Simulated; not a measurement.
# C6H5CaO: relaxing the atoms and harmonic vibrations

Aim: for C6H5CaO, 2 runs in a chain (relaxing the atoms and harmonic vibrations).

Program: an electronic-structure code. Level of theory: DFT unrestricted PBE0, Gaussian basis def2-SVP. These are calculated values, not measurements.

**Experimental background.**

The values are vibrational intervals of the gas-phase radical, cooled in a buffer gas. In one of the two studies the molecule was made by reacting laser-ablated calcium with phenol in a cell at 20–25 K [2]. Dispersed laser-induced fluorescence gives the levels of the ground state X; the uncertainties quoted for these levels from [2] are statistical fit errors only. The two lowest fundamentals among these values are the out-of-plane bends (B₁), ν₂ at 59.8 ± 0.7 cm⁻¹ and ν₃ at 240.9 ± 3.1 cm⁻¹ [2]. The Ca–O stretch ν₄ is placed at 312 ± 2 cm⁻¹ [1] and 312.6 ± 0.1 cm⁻¹ [2], in full agreement. Higher fundamentals include ν₁₃ at 878 ± 6 cm⁻¹ and ν₂₃ at 1304 ± 4 cm⁻¹ [1]. Laser excitation spectra put ν₄ at 316.5 cm⁻¹ in the A state and 316.8 cm⁻¹ in the B state, each within 5 cm⁻¹, with assignments aided by calculated ground-state frequencies [2]; the difference from the ground state is within that uncertainty.

Two Fermi resonances affect the comparison with theory. The stretch ν₄ interacts with the combination ν₂+ν₃, observed at 294.6 ± 0.4 cm⁻¹, and ν₉, at 630.3 ± 1.0 cm⁻¹, interacts with the overtone 2ν₄, at 621.2 ± 1.3 cm⁻¹ [2]. The other value for ν₉, 627 ± 6 cm⁻¹ [1], agrees with the first of these, though its uncertainty also spans the overtone. In each pair the fundamental is the upper level, so the resonance pushes it up and its partner down. The observed positions are therefore those of mixed levels, to be set beside an anharmonic calculation that includes the coupling rather than beside harmonic frequencies.

Sources

[1] "Functionalizing Aromatic Compounds with Optical Cycling Centers" (2022, arXiv:2202.01881)
[2] "Extending the large molecule limit: The role of Fermi resonance in developing a quantum functional group" (2023, arXiv:2311.07012)

This is context; the session makes no direct comparison.

### 1 The structure to begin with

Bond lengths: O1–C2 1.320 Å, C2–C3 1.392 Å, C3–C4 1.396 Å, C4–C5 1.396 Å, C5–C6 1.395 Å, C2–C7 1.390 Å, C6–C7 1.395 Å, O1–Ca8 2.000 Å, C3–H9 1.085 Å, C4–H10 1.087 Å, C5–H11 1.087 Å, C6–H12 1.087 Å, C7–H13 1.086 Å. Angles (14 of 19 angles, heavy atoms first): O1–C2–C3 119.5°, O1–C2–C7 119.6°, C3–C2–C7 120.9°, C2–O1–Ca8 180.0°, C2–C3–C4 119.4°, C3–C4–C5 120.1°, C4–C5–C6 120.0°, C5–C6–C7 119.9°, C2–C7–C6 119.7°, C2–C3–H9 121.3°, C4–C3–H9 119.3°, C3–C4–H10 120.0°, C5–C4–H10 119.9°, C4–C5–H11 120.0°.

As a file:

```xyz
13

O     0.0000    0.0000    2.7061
C     0.0000    0.0000    1.3861
C     0.0000   -1.2114    0.7001
C     0.0000   -1.2082   -0.6959
C     0.0000    0.0011   -1.3933
C     0.0000    1.2097   -0.6959
C     0.0000    1.2087    0.6988
Ca    0.0000    0.0000    4.7061
H     0.0000   -2.1587    1.2292
H     0.0000   -2.1480   -1.2418
H     0.0000    0.0020   -2.4803
H     0.0000    2.1518   -1.2373
H     0.0000    2.1459    1.2476
```

### 2 Relaxing the atoms: C6H5CaO

File input.yaml:

```yaml
relax:
  f_tol: 0.001
  max_steps: 200
crystal:
  periodic: [false, false, false]
  atoms:
    - { symbol: O, position_ang: [0.0, 0.0, 2.706052] }
    - { symbol: C, position_ang: [0.0, 0.0, 1.386052] }
    - { symbol: C, position_ang: [1.0e-06, -1.211362, 0.700114] }
    - { symbol: C, position_ang: [-3.0e-06, -1.208164, -0.695863] }
    - { symbol: C, position_ang: [3.0e-06, 0.001116, -1.393271] }
    - { symbol: C, position_ang: [0.0, 1.2097, -0.695865] }
    - { symbol: C, position_ang: [-2.0e-06, 1.20871, 0.698833] }
    - { symbol: Ca, position_ang: [0.0, 0.0, 4.706052] }
    - { symbol: H, position_ang: [3.0e-06, -2.158692, 1.229201] }
    - { symbol: H, position_ang: [-7.0e-06, -2.148039, -1.241762] }
    - { symbol: H, position_ang: [2.0e-06, 0.001985, -2.480291] }
    - { symbol: H, position_ang: [1.0e-06, 2.151846, -1.237287] }
    - { symbol: H, position_ang: [4.0e-06, 2.145941, 1.2476] }
magnetization:
  spin_polarized: true
  initial_magnetization: 1
basis:
  gaussian: { orbitals: def2-SVP }
hamiltonian:
  xc: pbe0
```

Command:

```bash
dft run input.yaml --threads 8 --pin off --max-ram 16384MiB --backend cpu --events-out ev --progress --plain --runs-dir out
```

Log, cut to the lines that bear on the results:

```text
Warning: RAYON_NUM_THREADS=8 ignored (pool sized by the plan → 8); use --threads N
[...]
Functional definition: PBE0
[...]
1732 factors; integrals over basis functions are off by at most 4.1e-4 eV
[...]
mean field -26766.73396877 eV, -983.6593302086 hartree, gradient 5.8e-5 eV, S^2 0.750182; 0 other end points of the search recorded, 0 dependent functions left out
[...]
reference -26766.73402440 eV, -983.6593322526 hartree; 35, 34 occupied and 112, 113 virtual orbitals, 1732 factors
relax step   1: F+E_penalty+E_count = -26766.73396877 eV  Δ(F+E_penalty+E_count) = +0.000e0 eV  max|allowed force component| = 1.178e0 eV/Å  Δτ_max = 0.0000 Å  (39 SCF iters, accepted)
[...]
relax step   5: F+E_penalty+E_count = -26766.77577668 eV  Δ(F+E_penalty+E_count) = -1.206e-5 eV  max|allowed force component| = 2.943e-3 eV/Å  Δτ_max = 0.0007 Å  (27 SCF iters, accepted)
[...]
relax step   6: F+E_penalty+E_count = -26766.77577690 eV  Δ(F+E_penalty+E_count) = -2.226e-7 eV  max|allowed force component| = 5.156e-4 eV/Å  Δτ_max = 0.0001 Å  (26 SCF iters, accepted)
1732 factors; integrals over basis functions are off by at most 4.1e-4 eV
[...]
mean field -26766.77577690 eV, -983.6608666290 hartree, gradient 2.1e-5 eV, S^2 0.750180; 1 other end points of the search recorded, 0 dependent functions left out
[...]
reference -26766.77583249 eV, -983.6608686716 hartree; 35, 34 occupied and 112, 113 virtual orbitals, 1732 factors
Total energy: -26766.77583249 eV, -983.6608686716 hartree
Atom 0 at    -0.000003    -0.003109     2.737040 Å, force    -0.000076    -0.000055     0.000280 eV/Å
Atom 1 at    -0.000009    -0.001704     1.411360 Å, force     0.000198     0.000426    -0.000216 eV/Å
Atom 2 at     0.000002    -1.207916     0.685602 Å, force     0.000009    -0.000022    -0.000516 eV/Å
Atom 3 at     0.000016    -1.201148    -0.706367 Å, force    -0.000289    -0.000206     0.000478 eV/Å
Atom 4 at    -0.000012     0.001383    -1.414214 Å, force     0.000280     0.000252     0.000102 eV/Å
Atom 5 at     0.000011     1.202384    -0.703748 Å, force    -0.000178    -0.000190    -0.000036 eV/Å
Atom 6 at     0.000007     1.206096     0.688216 Å, force    -0.000063    -0.000265     0.000194 eV/Å
Atom 7 at     0.000001    -0.004864     4.741715 Å, force     0.000001    -0.000074    -0.000017 eV/Å
Atom 8 at    -0.000003    -2.149826     1.240244 Å, force     0.000021    -0.000079     0.000017 eV/Å
Atom 9 at    -0.000002    -2.152078    -1.246714 Å, force     0.000061    -0.000000    -0.000059 eV/Å
Atom 10 at    -0.000011     0.002572    -2.506499 Å, force    -0.000025    -0.000001    -0.000029 eV/Å
Atom 11 at     0.000005     2.154484    -1.242030 Å, force     0.000024     0.000034    -0.000016 eV/Å
Atom 12 at    -0.000000     2.146767     1.244959 Å, force     0.000036     0.000180    -0.000181 eV/Å
Dipole moment:    -0.000004    -0.000742     0.802525 e Å
```

It took 37 s on 8 threads of Arm Neoverse N1, shared host; peak memory 0.7 GiB.

Relaxation path:

```
step  E - E(step 1) (eV)  largest force component (eV/Å)
   1              0.0000                          1.1775
   2             -0.0360                          0.5122
   3             -0.0417                          0.1009
   4             -0.0418                          0.0317
   5             -0.0418                          0.0029
   6             -0.0418                          0.0005
```

Step 1 is the start.

Before: Bond lengths: O1–C2 1.320 Å, C2–C3 1.392 Å, C3–C4 1.396 Å, C4–C5 1.396 Å, C5–C6 1.395 Å, C2–C7 1.390 Å, C6–C7 1.395 Å, O1–Ca8 2.000 Å, C3–H9 1.085 Å, C4–H10 1.087 Å, C5–H11 1.087 Å, C6–H12 1.087 Å, C7–H13 1.086 Å. Angles (14 of 19 angles, heavy atoms first): O1–C2–C3 119.5°, O1–C2–C7 119.6°, C3–C2–C7 120.9°, C2–O1–Ca8 180.0°, C2–C3–C4 119.4°, C3–C4–C5 120.1°, C4–C5–C6 120.0°, C5–C6–C7 119.9°, C2–C7–C6 119.7°, C2–C3–H9 121.3°, C4–C3–H9 119.3°, C3–C4–H10 120.0°, C5–C4–H10 119.9°, C4–C5–H11 120.0°.

After: Bond lengths: O1–C2 1.326 Å, C2–C3 1.408 Å, C3–C4 1.392 Å, C4–C5 1.395 Å, C5–C6 1.395 Å, C2–C7 1.408 Å, C6–C7 1.392 Å, O1–Ca8 2.005 Å, C3–H9 1.093 Å, C4–H10 1.094 Å, C5–H11 1.092 Å, C6–H12 1.094 Å, C7–H13 1.093 Å. Angles (14 of 19 angles, heavy atoms first): O1–C2–C3 121.0°, O1–C2–C7 121.0°, C3–C2–C7 118.1°, C2–O1–Ca8 180.0°, C2–C3–C4 120.8°, C3–C4–C5 120.8°, C4–C5–C6 118.9°, C5–C6–C7 120.8°, C2–C7–C6 120.8°, C2–C3–H9 118.5°, C4–C3–H9 120.8°, C3–C4–H10 119.3°, C5–C4–H10 119.9°, C4–C5–H11 120.5°.

### 3 Harmonic vibrations

It takes the final geometry of step 2.

File input.yaml:

```yaml
crystal:
  periodic: [false, false, false]
  atoms:
    - { symbol: O, position_ang: [-2.54e-06, -0.00310928, 2.73703975] }
    - { symbol: C, position_ang: [-8.85e-06, -0.00170435, 1.41136012] }
    - { symbol: C, position_ang: [2.48e-06, -1.20791642, 0.68560229] }
    - { symbol: C, position_ang: [1.575e-05, -1.20114844, -0.7063669] }
    - { symbol: C, position_ang: [-1.25e-05, 0.0013832, -1.41421399] }
    - { symbol: C, position_ang: [1.124e-05, 1.20238445, -0.70374811] }
    - { symbol: C, position_ang: [7.13e-06, 1.20609626, 0.68821649] }
    - { symbol: Ca, position_ang: [6.2e-07, -0.00486359, 4.74171469] }
    - { symbol: H, position_ang: [-2.85e-06, -2.14982592, 1.24024424] }
    - { symbol: H, position_ang: [-1.84e-06, -2.15207822, -1.24671407] }
    - { symbol: H, position_ang: [-1.08e-05, 0.00257172, -2.506499] }
    - { symbol: H, position_ang: [4.57e-06, 2.15448437, -1.24202978] }
    - { symbol: H, position_ang: [-4.0e-07, 2.14676721, 1.24495927] }
magnetization:
  spin_polarized: true
  initial_magnetization: 1
basis:
  gaussian: { orbitals: def2-SVP }
hamiltonian:
  xc: pbe0
phonons: {}
```

Command:

```bash
dft run input.yaml --threads 8 --pin off --max-ram 16384MiB --backend cpu --events-out ev --progress --plain --runs-dir out
```

Log, cut to the lines that bear on the results:

```text
Warning: RAYON_NUM_THREADS=8 ignored (pool sized by the plan → 8); use --threads N
[...]
[... 1 set-up line as earlier in the session ...]
[...]
1733 factors; integrals over basis functions are off by at most 4.1e-4 eV
[...]
mean field -26766.77577694 eV, -983.6608666301 hartree, gradient 4.8e-5 eV, S^2 0.750181; 0 other end points of the search recorded, 0 dependent functions left out
[...]
reference -26766.77583252 eV, -983.6608686728 hartree; 35, 34 occupied and 112, 113 virtual orbitals, 1733 factors
[...]
1733 factors; integrals over basis functions are off by at most 4.1e-4 eV
mean field -26766.77576507 eV, -983.6608661939 hartree, gradient 1.2e-6 eV, S^2 0.750180; 0 other end points of the search recorded, 0 dependent functions left out
[...]
reference -26766.77582065 eV, -983.6608682366 hartree; 35, 34 occupied and 112, 113 virtual orbitals, 1733 factors
[...]
1733 factors; integrals over basis functions are off by at most 4.1e-4 eV
[...]
mean field -26766.77555272 eV, -983.6608583904 hartree, gradient 1.4e-6 eV, S^2 0.750181; 0 other end points of the search recorded, 0 dependent functions left out
[...]
reference -26766.77560831 eV, -983.6608604331 hartree; 35, 34 occupied and 112, 113 virtual orbitals, 1733 factors
[...]
1733 factors; integrals over basis functions are off by at most 4.1e-4 eV
[...]
mean field -26766.77555959 eV, -983.6608586429 hartree, gradient 1.4e-6 eV, S^2 0.750181; 0 other end points of the search recorded, 0 dependent functions left out
[...]
reference -26766.77561518 eV, -983.6608606855 hartree; 35, 34 occupied and 112, 113 virtual orbitals, 1733 factors
[...]
1733 factors; integrals over basis functions are off by at most 4.1e-4 eV
mean field -26766.77555844 eV, -983.6608586004 hartree, gradient 2.0e-6 eV, S^2 0.750180; 0 other end points of the search recorded, 0 dependent functions left out
[...]
reference -26766.77561402 eV, -983.6608606431 hartree; 35, 34 occupied and 112, 113 virtual orbitals, 1733 factors
[...]
1733 factors; integrals over basis functions are off by at most 4.1e-4 eV
```

### 4 More of the same log

The log, continued, cut to the lines that bear on the results:

```text
mean field -26766.77573820 eV, -983.6608652067 hartree, gradient 2.5e-6 eV, S^2 0.750180; 0 other end points of the search recorded, 0 dependent functions left out
[...]
reference -26766.77579378 eV, -983.6608672493 hartree; 35, 34 occupied and 112, 113 virtual orbitals, 1733 factors
[...]
1733 factors; integrals over basis functions are off by at most 4.1e-4 eV
mean field -26766.77573680 eV, -983.6608651550 hartree, gradient 2.5e-6 eV, S^2 0.750180; 0 other end points of the search recorded, 0 dependent functions left out
[...]
reference -26766.77579238 eV, -983.6608671977 hartree; 35, 34 occupied and 112, 113 virtual orbitals, 1733 factors
[...]
1733 factors; integrals over basis functions are off by at most 4.1e-4 eV
mean field -26766.77556759 eV, -983.6608589368 hartree, gradient 2.1e-6 eV, S^2 0.750180; 0 other end points of the search recorded, 0 dependent functions left out
[...]
1733 factors; integrals over basis functions are off by at most 4.1e-4 eV
mean field -26766.77569126 eV, -983.6608634816 hartree, gradient 2.1e-6 eV, S^2 0.750180; 0 other end points of the search recorded, 0 dependent functions left out
[...]
reference -26766.77574685 eV, -983.6608655243 hartree; 35, 34 occupied and 112, 113 virtual orbitals, 1733 factors
[...]
1733 factors; integrals over basis functions are off by at most 4.1e-4 eV
mean field -26766.77573696 eV, -983.6608651611 hartree, gradient 2.0e-6 eV, S^2 0.750180; 0 other end points of the search recorded, 0 dependent functions left out
[...]
reference -26766.77579255 eV, -983.6608672039 hartree; 35, 34 occupied and 112, 113 virtual orbitals, 1733 factors
[...]
1733 factors; integrals over basis functions are off by at most 4.1e-4 eV
mean field -26766.77573687 eV, -983.6608651577 hartree, gradient 2.3e-6 eV, S^2 0.750180; 0 other end points of the search recorded, 0 dependent functions left out
[...]
reference -26766.77579245 eV, -983.6608672001 hartree; 35, 34 occupied and 112, 113 virtual orbitals, 1733 factors
```

### 5 The output, continued

Output, continued, cut to the lines that bear on the results:

```text
[...]
1733 factors; integrals over basis functions are off by at most 4.1e-4 eV
[...]
mean field -26766.77576917 eV, -983.6608663448 hartree, gradient 2.0e-6 eV, S^2 0.750180; 0 other end points of the search recorded, 0 dependent functions left out
[...]
reference -26766.77582476 eV, -983.6608683875 hartree; 35, 34 occupied and 112, 113 virtual orbitals, 1733 factors
[...]
1733 factors; integrals over basis functions are off by at most 4.1e-4 eV
mean field -26766.77576887 eV, -983.6608663336 hartree, gradient 2.0e-6 eV, S^2 0.750180; 0 other end points of the search recorded, 0 dependent functions left out
[...]
reference -26766.77582445 eV, -983.6608683762 hartree; 35, 34 occupied and 112, 113 virtual orbitals, 1733 factors
[...]
1733 factors; integrals over basis functions are off by at most 4.1e-4 eV
[...]
Atom 6 at     0.000007     1.206096     0.688216 Å, force    -0.000063    -0.000271     0.000197 eV/Å
Atom 7 at     0.000001    -0.004864     4.741715 Å, force     0.000001    -0.000073    -0.000017 eV/Å
Atom 8 at    -0.000003    -2.149826     1.240244 Å, force     0.000021    -0.000079     0.000016 eV/Å
Atom 9 at    -0.000002    -2.152078    -1.246714 Å, force     0.000061    -0.000001    -0.000059 eV/Å
Atom 10 at    -0.000011     0.002572    -2.506499 Å, force    -0.000025    -0.000001    -0.000030 eV/Å
Atom 11 at     0.000005     2.154484    -1.242030 Å, force     0.000024     0.000033    -0.000016 eV/Å
Atom 12 at    -0.000000     2.146767     1.244959 Å, force     0.000037     0.000178    -0.000181 eV/Å
Dipole moment:    -0.000004    -0.000744     0.802525 e Å
Vibrations: 69.73 70.26 255.13 318.48 429.17 454.72 537.11 628.68 634.43 715.77 787.85 837.76 907.29 917.16 986.82 1006.61 1007.65 1052.89 1092.42 1161.13 1171.44 1307.89 1368.31 1383.62 1493.06 1547.76 1651.58 1685.23 3191.48 3197.02 3210.64 3212.98 3225.10 cm⁻¹, zero-point energy 2.573736 eV
```

Run time: 4 min. Hardware: 8 threads of Arm Neoverse N1, shared host; peak memory 0.7 GiB.

Harmonic frequencies from the force constants, with rigid motions projected out (i: imaginary):

```
mode  cm⁻¹
   1    70
   2    70
   3   255
   4   319
   5   429
   6   455
   7   537
   8   629
   9   635
  10   716
  11   788
  12   838
  13   908
  14   917
  15   987
  16  1007
  17  1008
  18  1053
  19  1093
  20  1161
  21  1172
  22  1308
  23  1369
  24  1384
  25  1494
  26  1548
  27  1652
  28  1686
  29  3192
  30  3197
  31  3211
  32  3213
  33  3225
```

### 6 The runs side by side

```
step  energy above the lowest (eV)  charge  2S+1 typed  ⟨S²⟩  dipole (D)   time
   2                         0.000       0           2  0.75        3.85   37 s
   3                         0.000       0           2  0.75        3.85  4 min
```

| quantity | value |
| --- | --- |
| harmonic frequencies (step 3) | 70 to 3225 cm⁻¹ |
| zero-point energy (step 3) | 2.574 eV |

In step 3 all modes are real: a minimum.
